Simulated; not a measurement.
# GaP: single point

What energy and properties does GaP have at the given structure? Aim: a single point, for GaP, run from a script.

All numbers are computed with an electronic-structure code through its Python package. Level of theory: DFT r2SCAN, plane waves, PAW.

## Step 1: Starting point

The structure is triclinic, space group P1 (No. 1). The conventional cell has a = 3.886 Å, b = 3.886 Å, c = 6.811 Å, α = 73.42°, β = 73.42°, γ = 60.00°. Around Ga (site symmetry 1) lie 3 P at 2.32 to 2.62 Å and 1 Ga at 2.37 Å. Around Ga (site symmetry 1) lie 3 P at 2.22 to 2.48 Å and 1 Ga at 2.37 Å. P (site symmetry 1) is surrounded by 3 Ga at 2.32 to 2.62 Å and 1 P at 2.56 Å. 

No structure file is read: the coordinates are typed or built in the script.

## Step 2: Script

File scf.py:

```python
"""Single point of GaP with displaced atoms."""

from collections import Counter
from pathlib import Path
import json
import warnings

import dft
import matplotlib.pyplot as plt
import numpy as np


def main() -> None:
    warnings.simplefilter("ignore", dft.DeckWarning)

    system = (
        dft.Lattice.of((1.94302, 1.1218, 6.43081), (-1.94302, 1.1218, 6.43081), (0.0, -2.2436, 6.43081))
        .atom("Ga", (0.39799, 0.48741, 0.46279))
        .atom("Ga", (0.55959, 0.59943, 0.5575))
        .atom("P", (0.0754, 0.06666, 0.05966))
        .atom("P", (0.95059, 0.90898, 0.94357))
    )

    # settings of the run
    job = system.calculation()
    job = job.pseudopotentials("paw")
    job = job.kpoints(3, 3, 3).functional("r2scan")
    job = job.occupations("Fixed")
    job = job.electric_field_gradient().density()
    job = job.populations()
    job = job.density_of_states(energy_step=0.1, method="tetrahedron", nscf_kmesh_spacing=0.24)
    job = job.band_table()
    out = job.run(events_out="events.ndjson")
    r = out.report
    with open("events.ndjson") as stream:
        kinds = Counter(json.loads(line)["event"] for line in stream)
    print("events:", {kind: kinds[kind] for kind in ("scf_iter", "scf_done", "notice", "finished")})

    n_atoms = len(r["lattice"]["sites"])
    print("F =", round(r["free_energy_ev"], 4), "eV for", n_atoms, "atoms")
    print("E(sigma -> 0) =", round(r["energy_sigma0_ev"], 4), "eV, TS =", round(r["entropy_ts_ev"], 5), "eV")
    print("closed by", r["closed_by"], "after", r["n_iterations"], "iterations")

    for row in r["efg"]:
        print({k: round(v, 4) if isinstance(v, float) else v for k, v in row.items() if not isinstance(v, (list, dict))})

    rho = out.density()
    total = sum(ch.density_e_per_ang3 for ch in rho.channels[:2]) if len(rho.channels) < 3 else rho.channels[0].density_e_per_ang3
    print("grid", rho.dims, "electrons", round(float(total.mean() * rho.cell_volume_ang3), 4))
    profile = total.mean(axis=(0, 2))
    print("planar average along grid axis 1 (e/A^3):")
    print(np.array2string(profile[:: max(len(profile) // 16, 1)], precision=4))

    files = Path(out.write_results("tables"))
    print((files / "populations.tsv").read_text())

    dos = out.density_of_states()
    energy = np.asarray(dos.energies_ev) - dos.fermi_ev
    top = min(levels[-1] for levels in r["eigenvalues_ev"]) - dos.fermi_ev  # the computed bands end here
    fig, ax = plt.subplots(figsize=(5, 3.2))
    for spin, channel in enumerate(dos.channels):
        ax.plot(energy, (-1) ** spin * np.asarray(channel.g_bin_mean_per_ev), lw=1)
    ax.axvline(0, color="k", ls=":")
    ax.set(xlim=(-6, min(6, top)), xlabel="E - E_F (eV)", ylabel="states/eV", title="GaP")
    fig.tight_layout()
    fig.savefig("dos.png", dpi=100)
    print("states below E_F:", round(float(np.interp(0.0, energy, dos.spin_summed_integrated)), 3))


if __name__ == "__main__":
    main()
```

## Step 3: The input behind the calls

The engine receives this input:

```yaml
crystal:
  lattice:
    - [1.94302, 1.1218, 6.43081]
    - [-1.94302, 1.1218, 6.43081]
    - [0.0, -2.2436, 6.43081]
  atoms:
    - { symbol: Ga, position: [0.39799, 0.48741, 0.46279] }
    - { symbol: Ga, position: [0.55959, 0.59943, 0.5575] }
    - { symbol: P, position: [0.0754, 0.06666, 0.05966] }
    - { symbol: P, position: [0.95059, 0.90898, 0.94357] }
kpoints:
  mp_grid:
    grid: [3, 3, 3]
hamiltonian:
  xc: r2scan
  pseudopotentials:
    kind: paw
scf:
  occupations:
    method: fixed
output:
  write_density: true
  populations: true
  dos:
    de: 0.1
    method: tetrahedron
    nscf_kmesh:
      kspacing: 0.24
  efg: {}
  eigenvalues: true
```

## Step 4: Launch

Launch:

```sh
$ python scf.py
```

The log of the run:

```text
RunWarning: the bands of the NSCF analysis pass on 260 k-points overlap at the fill by count (18 filled at each k-point of a channel): the highest filled level, 7.092400 eV at k-index 0, stands 0.0820 eV over the lowest empty one, 7.010393 eV at k-index 255, so that a fill of the lowest levels lies lower and no gap is reported. A metal, or a carrier in a host's bands, wants a smearing of finite [...]
events: {'scf_iter': 8, 'scf_done': 1, 'notice': 3, 'finished': 1}
F = -9098.9293 eV for 4 atoms
E(sigma -> 0) = -9098.9293 eV, TS = 0.0 eV
closed by deck_thresholds after 8 iterations
{'site': 1, 'element': 'Ga', 'v_zz_1e21_v_m2': 9.4151, 'eta': 0.4461, 'by_run_symmetry': 'allowed', 'electrostatic_potential_v': -4130.6256}
{'site': 2, 'element': 'Ga', 'v_zz_1e21_v_m2': 7.9246, 'eta': 0.3279, 'by_run_symmetry': 'allowed', 'electrostatic_potential_v': -4130.0791}
{'site': 3, 'element': 'P', 'v_zz_1e21_v_m2': 12.4344, 'eta': 0.1937, 'by_run_symmetry': 'allowed', 'electrostatic_potential_v': -1493.5112}
{'site': 4, 'element': 'P', 'v_zz_1e21_v_m2': 9.9256, 'eta': 0.0941, 'by_run_symmetry': 'allowed', 'electrostatic_potential_v': -1492.9602}
grid (30, 50, 30) electrons 36.0
planar average along grid axis 1 (e/A^3):
[0.0926 0.1188 0.1921 0.2616 0.3589 0.7726 1.3479 0.3261 0.1301 0.1118
 0.1657 0.5595 1.5273 0.6048 0.3037 0.1948 0.112 ]
# site	symbol	l	j	q
# orbitals = lowdin
# n_electrons = 36.000000
# spilling = 0.003415
0	Ga	0_4S	-	1.089506
0	Ga	1_4P	-	1.927334
0	Ga	2_3D	-	9.983465
1	Ga	0_4S	-	1.006147
1	Ga	1_4P	-	2.000129
1	Ga	2_3D	-	9.978029
2	P	0_3S	-	1.408247
2	P	1_3P	-	3.585934
3	P	0_3S	-	1.334722
3	P	1_3P	-	3.563541

states below E_F: 36.0
```

(Warnings from the package without file and line, shortened.)

It took 52 s on 1 thread of Arm Neoverse V1, shared host; peak memory 0.76 GiB.

## Step 5: The run's own record

From the engine's report, whether the script printed it or not:

| item | value |
| --- | --- |
| SCF cycles in all | 8 |
| k-points solved | 14 |
| plane waves | 2123 |
| bands | 22 |
| valence electrons | 36 |
| free energy (eV) | -9098.92934 |
| Fermi level (eV) | 7.092 |
| lowest empty less highest filled level on the mesh, by band count (eV) | 0.694 |

## Step 6: Density of states

From dos.tsv among the run's results, states per cell in windows of 2 eV from the Fermi level (on a coarse mesh the curve is spiky, and it ends where the bands solved end):

| from | to | states |
| --- | --- | --- |
| -10 | -8 | 0.65 |
| -8 | -6 | 2.10 |
| -6 | -4 | 2.67 |
| -4 | -2 | 4.13 |
| -2 | 0 | 2.69 |
| 0 | 2 | 2.19 |
| 2 | 4 | 3.91 |
| 4 | 6 | 1.90 |

## Step 7: Summary of results

```
                     quantity  value
states below E_F (as printed)   36.0
```

**Reading.** The run has settings that are off on purpose, so its numbers aren't properties of the system. Caveats:
- The input holds a mistake (fixed occupations, though the bands overlap at this level of theory), so what it prints is no property of GaP.
- Along an axis with an odd division the mesh misses the point at one half; a gap read on a finite mesh is an upper bound on this functional's gap.
- The count of states below the Fermi level is interpolated on the energy grid.
- The k-point mesh is coarse, and energy and stress weren't tested for convergence.
- Grid values close to the nuclei reflect the PAW or pseudopotential construction, not the all-electron fields.
- The cell is a database structure, distorted on purpose.
- The computed bands are complete only to about 3.0 eV above the Fermi level; beyond that the density of states is undercounted. 
